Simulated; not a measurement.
# TiO2: C on a O site, part 2 of 4

Aim: put C on a O site into a supercell of TiO2, relax it, and see where its spin, its levels and any extra charge sit.

DFT PBE, scalar-relativistic, plane waves, PAW. Earlier steps stand in the parts before.

### 4 The neutral defect

input.yaml

```yaml
crystal:
  lattice:
    - [0.0, -7.533873, 0.0]
    - [-4.225251, -1.883468, -6.328967]
    - [8.081903, -1.883468, -6.328967]
  atoms:
    - { symbol: Ti, position: [0.1795871809, 0.8357367251, 0.4439344435] }
    - { symbol: Ti, position: [0.6797153277, 0.8347543092, 0.4459918664] }
    - { symbol: Ti, position: [0.4276366871, 0.335895392, 0.9468002874] }
    - { symbol: Ti, position: [0.9293052119, 0.3369595009, 0.947783215] }
    - { symbol: Ti, position: [0.1781980739, 0.5440342141, 0.7399330693], spin: 0.2 }
    - { symbol: Ti, position: [0.4278081885, 0.0425004995, 0.2444734989] }
    - { symbol: Ti, position: [0.676100796, 0.5467204364, 0.7465185466] }
    - { symbol: Ti, position: [0.9255011629, 0.044452007, 0.2466278157] }
    - { symbol: Ti, position: [0.0686293256, 0.65539919, 0.0689999419], spin: 0.2 }
    - { symbol: Ti, position: [0.5709159801, 0.662052419, 0.0534094056] }
    - { symbol: Ti, position: [0.3235816805, 0.1633251165, 0.5500686993] }
    - { symbol: Ti, position: [0.8175485263, 0.1672036873, 0.5529671732] }
    - { symbol: Ti, position: [0.0720210287, 0.9694261874, 0.7444388409], spin: 0.05 }
    - { symbol: Ti, position: [0.325997733, 0.4523766149, 0.2555803481] }
    - { symbol: Ti, position: [0.5727304659, 0.9563968949, 0.753753422] }
    - { symbol: Ti, position: [0.8205645975, 0.4528381349, 0.2565828739] }
    - { symbol: C, position: [0.090433272, 0.7661035808, 0.8818960628], spin: 0.82 }
    - { symbol: O, position: [0.3498275937, 0.2536747015, 0.3718396145] }
    - { symbol: O, position: [0.5907922419, 0.7593173276, 0.8740710606] }
    - { symbol: O, position: [0.8368252049, 0.2554407242, 0.3740883383] }
    - { symbol: O, position: [0.1768521623, 0.0096126919, 0.2845075224] }
    - { symbol: O, position: [0.6762124262, 0.0053615036, 0.2852572481] }
    - { symbol: O, position: [0.42340024, 0.5123873054, 0.7851852679] }
    - { symbol: O, position: [0.92663163, 0.5138057994, 0.7856948089] }
    - { symbol: O, position: [0.0001621587, 0.8627402222, 0.1376574112] }
    - { symbol: O, position: [0.5013874869, 0.8615331347, 0.1316653535] }
    - { symbol: O, position: [0.2512776978, 0.3655619692, 0.6267752819] }
    - { symbol: O, position: [0.7503863113, 0.3666151148, 0.6323377035] }
    - { symbol: O, position: [0.1571999496, 0.743704463, 0.6235859515] }
    - { symbol: O, position: [0.4115365647, 0.2393854624, 0.1252642713] }
    - { symbol: O, position: [0.6564206008, 0.744063519, 0.627164109] }
    - { symbol: O, position: [0.9046360322, 0.240875601, 0.1265695071] }
    - { symbol: O, position: [0.0870579504, 0.094157567, 0.5558109792] }
    - { symbol: O, position: [0.3369608324, 0.5871825662, 0.0668543622] }
    - { symbol: O, position: [0.5871405445, 0.0916631059, 0.5608215914] }
    - { symbol: O, position: [0.8356946028, 0.5880434895, 0.066861208] }
    - { symbol: O, position: [0.2495312953, 0.6343310785, 0.367310608] }
    - { symbol: O, position: [0.748995987, 0.6334285196, 0.3695683438] }
    - { symbol: O, position: [0.4989891892, 0.1374839924, 0.8666447101] }
    - { symbol: O, position: [0.9971316102, 0.1405686122, 0.8663724416] }
    - { symbol: O, position: [0.1639667684, 0.4053899411, 0.9381748605] }
    - { symbol: O, position: [0.4136790652, 0.9079816221, 0.4367566999] }
    - { symbol: O, position: [0.6621965441, 0.4126106598, 0.9360734701] }
    - { symbol: O, position: [0.9135785745, 0.9072936255, 0.4361796517] }
    - { symbol: O, position: [0.0751331259, 0.4756157119, 0.2233876666] }
    - { symbol: O, position: [0.573686259, 0.4897090185, 0.2162845845] }
    - { symbol: O, position: [0.3250728715, 0.9957847317, 0.7121028596] }
    - { symbol: O, position: [0.8209259129, 0.9953523315, 0.7124813413] }
magnetization:
  spin_polarized: true
basis:
  ecutwfc: 420
  fft_grid_basis: typed
kpoints:
  mp_grid: { grid: [2, 2, 1] }
hamiltonian:
  xc: pbe
  pseudopotentials: { kind: paw }
scf:
  occupations: { method: gaussian, width: 0.05 }
output:
  forces: true
  stress: false
  eigenvalues: true
  bader: true
  write_density: true
  volumetric_format: npy
  populations: true
```

Command:

```
dft run input.yaml --threads 4 --pin off --max-ram 10240MiB --backend cpu --events-out ev --progress --plain --runs-dir out
```

The log of the run:

```text
Warning: RAYON_NUM_THREADS=4 ignored (pool sized by the plan → 4); use --threads N
[... 10 set-up lines as earlier in the session ...]
Crystal: 48 atoms, lattice volume = 586.825 Å³
Basis set: ecut = 420 eV, 11453 PW (Γ), exchange–correlation on 108×108×144 points (8 copies of the dense FFT grid, shifted against one another)
Bands: 240, of which v1, the nominal top of the filled ones, is band 191 counted from 1 (190 counted from 0)
[... 2 set-up lines as earlier in the session ...]
Magnetic group: BNS 1.1 (UNI 1), of the structure as read, at distance tolerance 8.4e-5 Å
k-points: 4
[... 7 set-up lines as earlier in the session ...]
Initial density: superposition of atomic densities (chi_scale 0.1, normalization cell, long waves kept (reshape's long-wave potential 0.24 eV rms))
Starting moments: Σ|m| = 1.27 μB on 4 of 48 sites
[... 2 set-up lines as earlier in the session ...]
SCF iter   1: F=—  HF=-57899.862993 eV  |F-HF|=—  |Δ(HF+E_count)|=         —  Δρ=3.07e-2 (↑3.07e-2 ↓2.99e-2)  dr2=2.43e1  dr2_m=2.37e-1  M=2.000 μB ∫|m|=2.013 μB  β_m=0.30  ethr=3.10e-3  ⟨swp⟩=4.8  Hψ=7095  notcnv=0  defer=84
Mixer restart at iter 1: flushing history
preconditioner: auto → Resta (q_TF=auto, 2.540 Å⁻¹)  ε∞=7.3  [insulator: Δε(μ)=0.740 eV  Ē_g=9.766 eV  σ=0.050 eV  W_gap=1.00  n_scr=158 (ndim 8)  ℏωp=24.4 eV  f_vac=0.044  D(μ)=0.00/eV (n_scr^D=0)  ε∞_Penn≈7.3]
spin=Collinear: Resta preconditioning applied to the charge; magnetization (m = ρ↑ − ρ↓) channel mixes plain (no charge-response kernel on spin).
SCF iter   2: F=—  HF=-57898.350201 eV  |F-HF|=—  |Δ(HF+E_count)|=    1.51e0  Δρ=2.09e-2 (↑2.09e-2 ↓2.06e-2)  dr2=1.21e1  dr2_m=1.28e-1  M=2.000 μB ∫|m|=2.020 μB  β_m=0.53  ethr=3.10e-3  ⟨swp⟩=2.5  Hψ=3140  notcnv=0  defer=347
SCF iter   3: F=—  HF=-57898.171512 eV  |F-HF|=—  |Δ(HF+E_count)|=   1.79e-1  Δρ=1.08e-2 (↑1.08e-2 ↓1.05e-2)  dr2=3.89e0  dr2_m=1.33e-2  M=2.000 μB ∫|m|=2.044 μB  β_m=0.54  ethr=3.10e-3  ⟨swp⟩=2.5  Hψ=2741  notcnv=0  defer=347
SCF iter   4: F=—  HF=-57897.404313 eV  |F-HF|=—  |Δ(HF+E_count)|=   7.67e-1  Δρ=4.39e-3 (↑4.39e-3 ↓4.08e-3)  dr2=5.34e-1  dr2_m=2.38e-3  M=2.000 μB ∫|m|=2.071 μB  β_m=0.61  ethr=1.02e-3  ⟨swp⟩=2.0  Hψ=3055  notcnv=0  defer=323
SCF iter   5: F=—  HF=-57897.582908 eV  |F-HF|=—  |Δ(HF+E_count)|=   1.79e-1  Δρ=2.52e-3 (↑2.52e-3 ↓2.48e-3)  dr2=1.83e-1  dr2_m=5.73e-4  M=2.000 μB ∫|m|=2.072 μB  β_m=0.69  ethr=1.40e-4  ⟨swp⟩=2.0  Hψ=2937  notcnv=0  defer=323
SCF iter   6: F=—  HF=-57897.662718 eV  |F-HF|=—  |Δ(HF+E_count)|=   7.98e-2  Δρ=1.28e-3 (↑1.28e-3 ↓1.28e-3)  dr2=6.31e-2  dr2_m=1.18e-4  M=2.000 μB ∫|m|=2.068 μB  β_m=0.71  ethr=4.79e-5  ⟨swp⟩=2.0  Hψ=2831  notcnv=0  defer=323
SCF iter   7: F=—  HF=-57897.685849 eV  |F-HF|=—  |Δ(HF+E_count)|=   2.31e-2  Δρ=6.51e-4 (↑6.51e-4 ↓6.42e-4)  dr2=1.25e-2  dr2_m=2.79e-5  M=2.000 μB ∫|m|=2.066 μB  β_m=0.74  ethr=1.65e-5  ⟨swp⟩=2.1  Hψ=2895  notcnv=0  defer=322
SCF iter   8: F=—  HF=-57897.696127 eV  |F-HF|=—  |Δ(HF+E_count)|=   1.03e-2  Δρ=4.28e-4 (↑4.24e-4 ↓4.28e-4)  dr2=4.97e-3  dr2_m=3.15e-6  M=2.000 μB ∫|m|=2.065 μB  β_m=0.72  ethr=3.28e-6  ⟨swp⟩=2.0  Hψ=2846  notcnv=0  defer=322
SCF iter   9: F=—  HF=-57897.699618 eV  |F-HF|=—  |Δ(HF+E_count)|=   3.49e-3  Δρ=1.60e-4 (↑1.51e-4 ↓1.60e-4)  dr2=8.11e-4  dr2_m=1.76e-6  M=2.000 μB ∫|m|=2.065 μB  β_m=0.74  ethr=1.30e-6  ⟨swp⟩=2.0  Hψ=2767  notcnv=0  defer=322
SCF iter  10: F=—  HF=-57897.700494 eV  |F-HF|=—  |Δ(HF+E_count)|=   8.76e-4  Δρ=1.13e-4 (↑1.13e-4 ↓1.08e-4)  dr2=3.22e-4  dr2_m=5.21e-7  M=2.000 μB ∫|m|=2.065 μB  β_m=0.70  ethr=2.12e-7  ⟨swp⟩=2.0  Hψ=2816  notcnv=0  defer=322
SCF iter  11: F=—  HF=-57897.700722 eV  |F-HF|=—  |Δ(HF+E_count)|=   2.27e-4  Δρ=4.92e-5 (↑4.90e-5 ↓4.92e-5)  dr2=7.56e-5  dr2_m=6.13e-8  M=2.000 μB ∫|m|=2.065 μB  β_m=0.69  ethr=8.43e-8  ⟨swp⟩=2.0  Hψ=2784  notcnv=0  defer=322
SCF iter  12: F=—  HF=-57897.700808 eV  |F-HF|=—  |Δ(HF+E_count)|=   8.61e-5  Δρ=1.97e-5 (↑1.90e-5 ↓1.97e-5)  dr2=1.49e-5  dr2_m=2.31e-8  M=2.000 μB ∫|m|=2.065 μB  β_m=0.84  ethr=1.98e-8  ⟨swp⟩=2.0  Hψ=2684  notcnv=0  defer=322
SCF iter  13: F=—  HF=-57897.700825 eV  |F-HF|=—  |Δ(HF+E_count)|=   1.72e-5  Δρ=1.47e-5 (↑1.47e-5 ↓1.47e-5)  dr2=6.61e-6  dr2_m=6.84e-9  M=2.000 μB ∫|m|=2.065 μB  β_m=0.80  ethr=3.89e-9  ⟨swp⟩=2.0  Hψ=2738  notcnv=0  defer=322
SCF iter  14: F=—  HF=-57897.700827 eV  |F-HF|=—  |Δ(HF+E_count)|=   1.82e-6  Δρ=1.13e-5 (↑1.13e-5 ↓1.12e-5)  dr2=2.98e-6  dr2_m=2.38e-9  M=2.000 μB ∫|m|=2.065 μB  β_m=0.68  ethr=1.73e-9  ⟨swp⟩=2.0  Hψ=2747  notcnv=0  defer=322
SCF iter  15: F=—  HF=-57897.700827 eV  |F-HF|=—  |Δ(HF+E_count)|=   1.02e-8  Δρ=2.92e-6 (↑2.92e-6 ↓2.91e-6)  dr2=2.64e-7  dr2_m=3.20e-10  M=2.000 μB ∫|m|=2.065 μB  β_m=0.70  ethr=7.80e-10  ⟨swp⟩=2.0  Hψ=2729  notcnv=0  defer=322
SCF iter  16: F=—  HF=-57897.700827 eV  |F-HF|=—  |Δ(HF+E_count)|=   1.32e-7  Δρ=1.64e-6 (↑1.60e-6 ↓1.64e-6)  dr2=7.81e-8  dr2_m=7.98e-11  M=2.000 μB ∫|m|=2.065 μB  β_m=0.70  ethr=6.91e-11  ⟨swp⟩=2.0  Hψ=2758  notcnv=0  defer=322
SCF iter  17: F=-57897.700827 eV  HF=-57897.700827 eV  |F-HF|=1.08e-8  |Δ(HF+E_count)|=   3.78e-8  Δρ=6.67e-7 (↑6.66e-7 ↓6.67e-7)  dr2=1.28e-8  dr2_m=1.52e-11  M=2.000 μB ∫|m|=2.065 μB  ethr=2.04e-11  ⟨swp⟩=9.5  Hψ=8025  notcnv=0
SCF 1 converged in 17 iterations: F = -57897.700827 eV  dr2 = 1.28e-8
SCF converged after 17 iterations
Magnetization: 2.0000 μB (192.0000 up, 190.0000 down)
Absolute magnetization: 2.0817 μB (∫|ρ↑−ρ↓|, with the PAW one-centre terms)
Spin contamination: 0.0100 ħ² per cell (⟨S²⟩ above its minimum at these occupations)
Per-site moments (μB) at R_I (Å): [(0.0018803065917396122, 0.7321192026353852), (0.0005084701270314512, 0.7314622069339898), (0.0011859235944167046, 0.7315081823776858), (0.006378195231191813, 0.7287299836177966), (0.03735150855236144, 0.7642294156261615), (4.063033869559104e-5, 0.7678967055763378), (0.0043605735630263, 0.769287527360007), (0.005283616549183725, 0.7603367441335487), (0.02662626413322914, 0.73263008806223), (0.0005123063489904629, 0.7302625501727907), (0.006644611712242601, 0.7346805513747031), (0.0027508182824050585, 0.7325701034485779), (0.05157073542572847, 0.7727641449125449), (0.0020057133759795944, 0.764879467462578), (0.000643127788647563, 0.769888851062519), (0.0022061103615672235, 0.764863257747093), (0.8246051193592961, 0.8306429522712897), (0.002035470171777843, 0.764879467462578), (0.0018382297640896488, 0.7711108120686672), (0.001553938078493587, 0.764863257747093), (-0.00010618598268597807, 0.79772457074203), (0.00021298482978203756, 0.7997018662078075), (0.025662608092085863, 0.8003760450393234), (0.02536944955713117, 0.7976560089992867), (0.02943080379555791, 0.73263008806223), (0.00044828428586227544, 0.7302625501727907), (0.02192495380054295, 0.7346805513747031), (0.003009723151766499, 0.7325701034485779), (0.02689582837683021, 0.7673634345107767), (0.0009284323958548245, 0.7678967055763378), (0.0005590156930068839, 0.769287527360007), (0.005582803277385719, 0.768914759196048), (0.015064600826362046, 0.813696782649021), (0.015291513199447269, 0.8083531235621656), (0.001380424895510177, 0.8041874381130173), (0.015297025762268058, 0.8063411145699166), (0.0014451028427754989, 0.7321192026353852), (0.0004452953331762276, 0.7314622069339898), (0.0021463398455746556, 0.7315081823776858), (0.02476895962032718, 0.7287299836177966), (0.026239191945291826, 0.802426606889488), (0.0009787673734360492, 0.8103482819295675), (0.0010316072092232897, 0.8161666334228752), (0.00039644077822154744, 0.8084368282450148), (0.006235475052897008, 0.7978048210774109), (0.002317847395526299, 0.7928649654792288), (0.016927296564054867, 0.7968976210516407), (0.01533034737589722, 0.7965094185668147)]
Free energy (F): -57897.700827 eV
Harris-Foulkes:  -57897.700827 eV  (|F-HF|=1.08e-8)
Internal energy: -57897.700827 eV  (E = F + TS)
E sigma→0 (E₀):  -57897.700827 eV
Fermi energy:    7.681049 eV
--- Per-component energies (eV) ---
  E_band       = -3960.933800
  E_kinetic    = 9869.615043
  E_local      = -31808.396079  (includes V_loc(G=0)·N_el)
  E_nonlocal   = 1560.121464
  E_hartree    = 12572.373248
  E_xc         = -3906.905273
  E_vxc        = -4944.338957  (∫ρ·V_xc dr)
  E_paw        = -21719.918027  (= ΣΔE_a)
  E_vpaw       = -3782.760848  (= ΣTr[D̂ρ^β])
  E_aug_tail   = 0.078116  (compensation charges beyond the density's cutoff)
  E_ewald      = -24464.669318
  E_smearing   = -0.000000  (= −TS)
  E_closure    = -0.000000  (closes the sum)
  Σ components = -57897.700827   (vs F -57897.700827, Δ=0.00e0)
--- Forces (eV/Å), atoms counted from 1 ---
  atom   1  Ti    -0.00021436     0.01573841    -0.01586310
  atom   2  Ti     0.00300397    -0.02032960     0.00112280
  atom   3  Ti    -0.02175099    -0.01789464     0.01715683
  atom   4  Ti    -0.01308527    -0.01334313     0.01637510
  atom   5  Ti     0.01061067     0.00937517     0.01961840
  atom   6  Ti    -0.01919039    -0.00296594     0.00794330
  atom   7  Ti    -0.00069611     0.00820153     0.00397214
  atom   8  Ti     0.00491894    -0.00569000    -0.00586152
  atom   9  Ti    -0.00722317    -0.00004466     0.03058901
  atom  10  Ti    -0.00586693     0.02081649     0.00790792
  atom  11  Ti     0.00386143    -0.00058014    -0.02546496
  atom  12  Ti     0.02830997    -0.00168675    -0.01114289
  atom  13  Ti    -0.01584248     0.00679386    -0.00154825
  atom  14  Ti     0.00481689    -0.00308172     0.00554075
  atom  15  Ti    -0.00085274    -0.00363703    -0.01658409
  atom  16  Ti     0.00991336    -0.00161075     0.02171195
  atom  17  C      0.00246751     0.00627049    -0.00716478
  atom  18  O      0.01105288     0.00766389     0.00120836
  atom  19  O     -0.00299162    -0.01270757    -0.00720238
  atom  20  O      0.00183978     0.00489607     0.01191683
  atom  21  O      0.00339493    -0.00838628     0.00300133
  atom  22  O      0.00065052     0.00251841    -0.00049766
  atom  23  O      0.00373562     0.01106323    -0.00724221
  atom  24  O      0.00586216    -0.00448413    -0.00587846
  atom  25  O     -0.00820032    -0.00671289     0.02944347
  atom  26  O     -0.00343041     0.00207065    -0.00827457
  atom  27  O     -0.00213701    -0.00622059    -0.02041888
  atom  28  O      0.00049132    -0.00168926    -0.00538392
  atom  29  O      0.03279062    -0.01361032    -0.00318224
  atom  30  O     -0.00554695     0.00279674    -0.00871076
  atom  31  O     -0.00095057    -0.00711073    -0.00135776
  atom  32  O     -0.00639692     0.00335771    -0.00049685
  atom  33  O      0.00036797     0.00312579    -0.00019427
  atom  34  O      0.01971130    -0.00541249     0.00395530
  atom  35  O     -0.00530399    -0.00094866     0.00141427
  atom  36  O     -0.00466206     0.00293392    -0.00695275
  atom  37  O     -0.01247328     0.00116250    -0.00148594
  atom  38  O     -0.00409549     0.00570294    -0.00297581
  atom  39  O      0.00246729    -0.00212302    -0.00742211
  atom  40  O     -0.00083441     0.00428256    -0.00608161
  atom  41  O     -0.01244870     0.00576777    -0.00683871
  atom  42  O      0.00501933     0.00523670     0.00417713
  atom  43  O      0.00718756    -0.00119470    -0.00276403
  atom  44  O     -0.00217289     0.00534649    -0.00799063
  atom  45  O     -0.00281076     0.00246739    -0.00540222
  atom  46  O     -0.01023273    -0.00514677    -0.00033650
  atom  47  O      0.00263638     0.01276711     0.00897256
  atom  48  O      0.00428513    -0.00374342     0.00469875
  max |Σ_I F_I| component: 1.50e-5 eV/Å
--- Band table (eV; the first three rows and the last of 8) ---
[... 4 lines left out ...]
--- Löwdin populations: 48 sites ---
  site symbol       q [e]    m [muB]
     0     Ti     10.6609     0.0030
     1     Ti     10.6555     0.0009
     2     Ti     10.6552     0.0021
     3     Ti     10.6586     0.0113
     4     Ti     10.6748     0.0707
     5     Ti     10.6421    -0.0000
     6     Ti     10.6389     0.0072
     7     Ti     10.6467     0.0092
     8     Ti     10.7440     0.0659
     9     Ti     10.6519     0.0001
    10     Ti     10.6629     0.0090
    11     Ti     10.6620     0.0050
    12     Ti     10.7367     0.1108
    13     Ti     10.6519     0.0033
    14     Ti     10.6365    -0.0006
    15     Ti     10.6521     0.0038
    16      C      4.4812     1.3582
    17      O      6.6317     0.0028
    18      O      6.6451     0.0019
    19      O      6.6346     0.0021
    20      O      6.6551     0.0000
    21      O      6.6501     0.0002
    22      O      6.6547     0.0274
    23      O      6.6552     0.0271
    24      O      6.5317     0.0344
    25      O      6.5382     0.0005
    26      O      6.5397     0.0321
    27      O      6.5462     0.0036
    28      O      6.6304     0.0297
    29      O      6.6406     0.0010
    30      O      6.6455     0.0007
    31      O      6.6431     0.0063
    32      O      6.7060     0.0198
    33      O      6.6995     0.0161
    34      O      6.6988     0.0016
    35      O      6.7012     0.0162
    36      O      6.5439     0.0018
    37      O      6.5427     0.0006
    38      O      6.5399     0.0026
    39      O      6.5337     0.0277
    40      O      6.6949     0.0284
    41      O      6.7081     0.0012
    42      O      6.7151     0.0012
    43      O      6.7050     0.0004
    44      O      6.6588     0.0082
    45      O      6.6486     0.0024
    46      O      6.6474     0.0178
    47      O      6.6472     0.0160
  spilling = 0.003286 (of n_electrons = 382.000000)
--- Bader charges: 48 sites ---
  site symbol  charge [e]  shift [e]    m [muB]
     0     Ti      2.2477     0.0056     0.0030
     1     Ti      2.2498     0.0056     0.0008
     2     Ti      2.2489     0.0055     0.0021
     3     Ti      2.2462     0.0056     0.0099
     4     Ti      2.2109     0.0047     0.0742
     5     Ti      2.2643     0.0045     0.0001
     6     Ti      2.2653     0.0042     0.0063
     7     Ti      2.2636     0.0047     0.0078
     8     Ti      2.1446     0.0050     0.0523
     9     Ti      2.2507     0.0056     0.0008
    10     Ti      2.2487     0.0057     0.0094
    11     Ti      2.2447     0.0057     0.0043
    12     Ti      2.1421     0.0033     0.0900
    13     Ti      2.2609     0.0047     0.0031
    14     Ti      2.2658     0.0045     0.0009
    15     Ti      2.2609     0.0048     0.0034
    16      C     -0.8498     0.0008     1.3543
    17      O     -1.1357     0.0026     0.0024
    18      O     -1.1421     0.0023     0.0040
    19      O     -1.1388     0.0026     0.0019
    20      O     -1.1409     0.0018     0.0001
    21      O     -1.1371     0.0019     0.0004
    22      O     -1.1395     0.0017     0.0334
    23      O     -1.1401     0.0017     0.0333
    24      O     -1.0267     0.0047     0.0406
    25      O     -1.0258     0.0046     0.0005
    26      O     -1.0271     0.0047     0.0240
    27      O     -1.0318     0.0045     0.0042
    28      O     -1.1342     0.0024     0.0340
    29      O     -1.1376     0.0024     0.0011
    30      O     -1.1421     0.0023     0.0006
    31      O     -1.1399     0.0024     0.0065
    32      O     -1.2089     0.0012     0.0166
    33      O     -1.2082     0.0013     0.0207
    34      O     -1.2005     0.0014     0.0016
    35      O     -1.2100     0.0013     0.0208
    36      O     -1.0315     0.0046     0.0019
    37      O     -1.0305     0.0046     0.0006
    38      O     -1.0262     0.0046     0.0028
    39      O     -1.0244     0.0046     0.0357
    40      O     -1.1939     0.0014     0.0318
    41      O     -1.2073     0.0012     0.0012
    42      O     -1.2134     0.0011     0.0015
    43      O     -1.2039     0.0013     0.0008
    44      O     -1.1478     0.0019     0.0070
    45      O     -1.1365     0.0020     0.0027
    46      O     -1.1418     0.0020     0.0232
    47      O     -1.1413     0.0020     0.0215
  estimated error of the sums over rays = 6.0e-4 e
```

Wall time 2.8 min (4 threads of Arm Neoverse V2, shared host); peak memory 3 GiB.

Spin density, up less down.

Spin density, up less down in a lattice plane of the grid's cell (edges 7.84 and 10.44 Å, at 0.072 of the third edge), which holds Ti and C and O.

Ten even steps from '0' (-0.02 e/Å³) to '9' (0.66 e/Å³):
```
000000000000002210
000000000000249720
000000000001274210
000000000000111000
000000000000000001
000000000000000000
000000000000000000
000000000000000000
000000000000000000
000000000000000000
000000000000000000
000000000000000000
000000000000000000
000000000000000000
000000000000000000
000000000000000000
000000000000000000
000000000000000000
000000000000000000
000000000000000000
```
Columns run along the first of these edges and rows up along the second, over one cell in 18 and 20 even steps from the bottom left corner. Atoms in the plane (fractional): Ti at (0.66, 0.07), Ti at (0.97, 0.74), C at (0.77, 0.88), O at (0.09, 0.56), O at (0.48, 0.22).

**How large is the moment, and where does it sit?**

- The supercell carries 2.0 μB.
- The unpaired spin is localised: about 95 % lies on the atoms within 3.2 Å of the site, which are 30 % of all atoms; mostly on the C atom at the site (70 %).

Density of the defect cell less that of the perfect one in a lattice plane of the grid's cell (edges 7.84 and 10.44 Å, at 0.072 of the third edge), which holds Ti and C and O.

Ten even steps from '0' (-3.58 e/Å³) to '9' (2.64 e/Å³):
```
555555555555555555
555555555555510555
555555555555510455
555555555555555532
775555555555555525
975555555555555557
555555555555555555
544555555555555555
556655555555555555
566655555555555555
555555555555555555
555555555555555555
555555555555555555
555555556555555555
555555568655555555
555555566335555555
555555555556655655
555555555569965555
555555555565435555
555555555554235555
```
Columns run along the first of these edges and rows up along the second, over one cell in 18 and 20 even steps from the bottom left corner. Atoms in the plane (fractional): Ti at (0.66, 0.07), Ti at (0.97, 0.74), C at (0.77, 0.88), O at (0.09, 0.56), O at (0.48, 0.22).

[end of part 2 of 4]
